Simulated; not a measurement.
**Re in [Xe] 4f14 5d5 6s2: an all-electron calculation**

What are the levels of neutral rhenium, how large are its shells, and how does its energy divide?

Method: scalar-relativistic Kohn-Sham, BLYP, spin-polarised, spherical densities, finite nucleus; open shells are filled with parallel spins first. Code: a radial shooting solver on a logarithmic mesh, Libxc functionals.

### 1 What is computed

* element: rhenium (Z = 75)
* charge: 0
* electrons: 75
* configuration: [Xe] 4f14 5d5 6s2
* nuclear rms radius: 5.3698 fm

The outer shells:

Re
```
[Xe] core
4f [↑↓][↑↓][↑↓][↑↓][↑↓][↑↓][↑↓]
5d [↑ ][↑ ][↑ ][↑ ][↑ ]
6s [↑↓]
```

### 2 Self-consistent calculation

Settings of this run:

```text
Z 75
configuration [Xe] 4f14 5d5 6s2
relativity scalar-relativistic
functional b88,lyp
spin polarised
nucleus finite rms 5.3698 fm
c 137.035999084
```

Q: Predict the outcome of this run.

The runs gave:

| quantity | value |
| --- | --- |
| total energy | -16690.5136 hartree |
| exchange-correlation share of it | 1.99 % |
| −T/E | 1.1047 |
| highest occupied level | 6s down, -4.982 eV |
| most extended occupied level | 6s down, <r> = 3.23 bohr |
| radius at density 0.001 e/bohr³ | 4.70 bohr |
| maxima of the radial density | 4 |
| ionisation energy, NIST | 7.834 (exp.) eV |

What this shows: The radial density shows 4 maxima for 6 occupied principal shells; where shells overlap, one shows as a shoulder or not at all. Relativity lifts −T/E to 1.105. The top level binds by 4.982 eV, 64 % of the NIST ionisation energy of 7.834 eV; the potential of a semilocal functional falls off too fast, so its top eigenvalue is too shallow. Open shells are spherical and high-spin; term and fine-structure splittings are not resolved. Spin-orbit splitting is averaged out at the scalar-relativistic level.

**Sources of the measured values.**

From NIST: ionisation energy of Re 7.83352 eV.

Run time: the run behind this needed 0.24 s of wall time on one thread (processor not recorded).
